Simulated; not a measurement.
**Es³⁺ in [Rn] 5f10: an all-electron calculation**

What are the levels of the einsteinium ion Es3+, how large are its shells, and how does its energy divide?

Program: a radial shooting solver on a logarithmic mesh, Libxc functionals. Level of theory: scalar-relativistic Kohn-Sham, PBE, spin-polarised, spherical densities, point nucleus; open shells are filled with parallel spins first. These are calculated values, not measurements, unless marked.

## (1) What is computed

```
element       : einsteinium (Z = 99)
charge        : +3
electrons     : 96
configuration : [Rn] 5f10
```

Outer shells as boxes (Hund's rule):

Es³⁺
```
[Rn] core
5f [↑↓][↑↓][↑↓][↑ ][↑ ][↑ ][↑ ]
```

In the logs a row gives level, spin channel, occupation and eigenvalue; Etot, Ekin, Encl (electron-nucleus), Eh (Hartree) and Exc are energies, all in hartree; err is the last residual, it the number of iterations.

## (2) Self-consistent calculation

Settings of this run:

```text
Z 99
configuration [Rn] 5f10 7s0 6d0 7p0 6f0
relativity scalar-relativistic
functional pbe,pbe
spin polarised
nucleus point
c 137.035999084
```

Command:

```
$ python run_ks.py task.json out
```

This one command runs every case of the session in turn.

The program printed:

```text
1s      1   1.0000       -5123.08488506
2s      1   1.0000        -986.70853592
2p      1   3.0000        -794.93275807
3s      1   1.0000        -255.63938990
3p      1   3.0000        -203.36891875
3d      1   5.0000        -163.49439338
4s      1   1.0000         -68.63525401
4p      1   3.0000         -51.63788484
4d      1   5.0000         -36.45110459
4f      1   7.0000         -20.99800666
5s      1   1.0000         -16.57281971
5p      1   3.0000         -11.15606647
5d      1   5.0000          -5.98734027
5f      1   7.0000          -1.28383893
6s      1   1.0000          -3.23834429
6p      1   3.0000          -1.94532399
7s      1   0.0000          -0.89804922
6d      1   0.0000          -0.87313338
7p      1   0.0000          -0.62974130
6f      1   0.0000          -0.33209126
1s      2   1.0000       -5123.08493372
2s      2   1.0000        -986.70787736
2p      2   3.0000        -794.93206478
3s      2   1.0000        -255.61871068
3p      2   3.0000        -203.34682309
3d      2   5.0000        -163.47695790
4s      2   1.0000         -68.62211754
4p      2   3.0000         -51.62716278
4d      2   5.0000         -36.43903395
4f      2   7.0000         -20.97838709
5s      2   1.0000         -16.51079809
5p      2   3.0000         -11.07652429
5d      2   5.0000          -5.89506151
5f      2   3.0000          -1.19501271
6s      2   1.0000          -3.15873388
6p      2   3.0000          -1.88937631
7s      2   0.0000          -0.88347012
6d      2   0.0000          -0.84805949
7p      2   0.0000          -0.62003580
6f      2   0.0000          -0.32779384
Etot -33829.443294065386
Ekin 41331.190472779344
Encl -86966.87960587165
Eh 12345.919015597716
Exc -539.6731765707864
err 1.569813045793481e-08
it 15
```

Wall time 0.4 s (1 thread of Arm Neoverse V2, shared host); peak memory 0.24 GiB.

Residual by iteration: 2.7e+01, 1.3e+01, 1.7e+00, 1.4e+00, 3.8e-01, 7.7e-02, 3.6e-03, 4.8e-03, 3.8e-04, 2.6e-04, 9.9e-05, 8.2e-06, 9.9e-08, 1.6e-08, 1.6e-08.

## (3) Orbitals and density

Radial moments (bohr):

| level | occupation | energy (eV) | <r> | outermost maximum (interpolated) | 90 % within | nodes |
| --- | --- | --- | --- | --- | --- | --- |
| 1s down | 1 | -139406 | 0.01216 | 0.00703 | 0.0227 | 0 |
| 1s up | 1 | -139406 | 0.01216 | 0.00703 | 0.0227 | 0 |
| 2s up | 1 | -26850 | 0.05104 | 0.0429 | 0.0801 | 1 |
| 2s down | 1 | -26850 | 0.05104 | 0.0429 | 0.0801 | 1 |
| 2p up | 3 | -21631 | 0.04873 | 0.0376 | 0.0799 | 0 |
| 2p down | 3 | -21631 | 0.04873 | 0.0376 | 0.0799 | 0 |
| 3s up | 1 | -6956.3 | 0.1320 | 0.122 | 0.194 | 2 |
| 3s down | 1 | -6955.7 | 0.1320 | 0.122 | 0.194 | 2 |
| 3p up | 3 | -5534.0 | 0.1382 | 0.127 | 0.207 | 1 |
| 3p down | 3 | -5533.3 | 0.1382 | 0.127 | 0.207 | 1 |
| 3d up | 5 | -4448.9 | 0.1262 | 0.104 | 0.195 | 0 |
| 3d down | 5 | -4448.4 | 0.1262 | 0.104 | 0.195 | 0 |
| 4s up | 1 | -1867.7 | 0.2837 | 0.271 | 0.405 | 3 |
| 4s down | 1 | -1867.3 | 0.2837 | 0.271 | 0.405 | 3 |
| 4p up | 3 | -1405.1 | 0.3093 | 0.294 | 0.446 | 2 |
| 4p down | 3 | -1404.8 | 0.3093 | 0.294 | 0.446 | 2 |
| 4d up | 5 | -991.89 | 0.3197 | 0.296 | 0.472 | 1 |
| 4d down | 5 | -991.56 | 0.3197 | 0.296 | 0.471 | 1 |
| 4f up | 7 | -571.38 | 0.3101 | 0.254 | 0.476 | 0 |
| 4f down | 7 | -570.85 | 0.3100 | 0.254 | 0.476 | 0 |
| 5s up | 1 | -450.97 | 0.5775 | 0.553 | 0.813 | 4 |
| 5s down | 1 | -449.28 | 0.5767 | 0.552 | 0.812 | 4 |
| 5p up | 3 | -303.57 | 0.6551 | 0.619 | 0.930 | 3 |
| 5p down | 3 | -301.41 | 0.6540 | 0.618 | 0.928 | 3 |
| 5d up | 5 | -162.92 | 0.7569 | 0.691 | 1.10 | 2 |
| 5d down | 5 | -160.41 | 0.7559 | 0.690 | 1.10 | 2 |
| 6s up | 1 | -88.120 | 1.257 | 1.15 | 1.78 | 5 |
| 6s down | 1 | -85.954 | 1.265 | 1.16 | 1.80 | 5 |
| 6p up | 3 | -52.935 | 1.565 | 1.40 | 2.25 | 4 |
| 6p down | 3 | -51.413 | 1.582 | 1.41 | 2.28 | 4 |
| 5f up | 7 | -34.935 | 1.084 | 0.841 | 1.71 | 1 |
| 5f down | 3 | -32.518 | 1.101 | 0.841 | 1.75 | 1 |
| 7s up | 0 | -24.437 | 2.945 | 2.71 | 4.15 | 6 |
| 7s down | 0 | -24.040 | 2.975 | 2.74 | 4.19 | 6 |
| 6d up | 0 | -23.759 | 2.310 | 1.94 | 3.43 | 3 |
| 6d down | 0 | -23.077 | 2.354 | 1.97 | 3.49 | 3 |
| 7p up | 0 | -17.136 | 3.696 | 3.43 | 5.21 | 5 |
| 7p down | 0 | -16.872 | 3.736 | 3.47 | 5.27 | 5 |

Radial density 4πr²ρ:

| r (bohr) | 4πr²ρ (e/bohr) |
| --- | --- |
| 0.000507 | 14.48 |
| 0.000806 | 25.85 |
| 0.00129 | 44.89 |
| 0.00206 | 72.83 |
| 0.00330 | 108.4 |
| 0.00524 | 138.9 |
| 0.00840 | 145.5 |
| 0.0134 | 129.2 |
| 0.0213 | 143.3 |
| 0.0341 | 196.0 |
| 0.0542 | 171.2 |
| 0.0869 | 177.8 |
| 0.138 | 164.6 |
| 0.222 | 134.8 |
| 0.352 | 99.32 |
| 0.560 | 50.32 |
| 0.898 | 30.66 |
| 1.43 | 12.74 |
| 2.29 | 2.185 |
| 3.64 | 0.05930 |

Electron localisation function: r (bohr), ELF and a bar.

```
 0.000507  1.00 ##############################
 0.000806  1.00 ##############################
  0.00129  1.00 ##############################
  0.00206  1.00 ##############################
  0.00330  1.00 ##############################
  0.00524  0.98 ##############################
  0.00840  0.88 ##########################
   0.0134  0.45 #############
   0.0213  0.41 ############
   0.0341  0.74 ######################
   0.0542  0.49 ###############
   0.0869  0.52 ################
    0.138  0.59 ##################
    0.222  0.50 ###############
    0.352  0.58 #################
    0.560  0.50 ###############
    0.898  0.49 ###############
     1.43  0.54 ################
     2.29  0.28 #########
     3.64  0.00
```

Slater integrals of the outer shells (eV):

| integral | shells | value |
| --- | --- | --- |
| F0 | 5f, 5f | 22.851 |
| F2 | 5f, 5f | 11.351 |
| F4 | 5f, 5f | 7.414 |
| F6 | 5f, 5f | 5.445 |
| F0 | 5f, 6p | 17.799 |
| F2 | 5f, 6p | 7.756 |
| G2 | 5f, 6p | 4.916 |
| G4 | 5f, 6p | 3.658 |
| F0 | 5f, 6s | 20.669 |
| G3 | 5f, 6s | 6.362 |

X-ray form factor f at sin θ/λ (1/Å): 0.05: 95.12, 0.15: 88.88, 0.25: 79.65, 0.4: 66.58, 0.6: 54.07, 1: 38.72, 1.5: 27.44.

## (4) Results

| quantity | value |
| --- | --- |
| total energy | -33829.4433 hartree |
| exchange-correlation share of it | 1.60 % |
| −T/E | 1.2218 |
| highest occupied level | 5f down, -32.518 eV |
| most extended occupied level | 6p down, <r> = 1.58 bohr |
| radius at density 0.001 e/bohr³ | 3.34 bohr |
| maxima of the radial density | 4 |
| ionisation energy, NIST | 38.8 (semi-emp.) eV |

6 principal shells are occupied and 4 maxima appear in the radial density; where shells overlap, one shows as a shoulder or not at all. −T/E is 1.222: with relativity the kinetic term as defined here no longer equals −E. The top level binds by 32.518 eV, 84 % of the NIST ionisation energy of 38.8 eV; the potential of a semilocal functional falls off too fast, so its top eigenvalue is too shallow. Open shells are spherical and high-spin; term and fine-structure splittings are not resolved. Spin-orbit splitting is averaged out at the scalar-relativistic level.
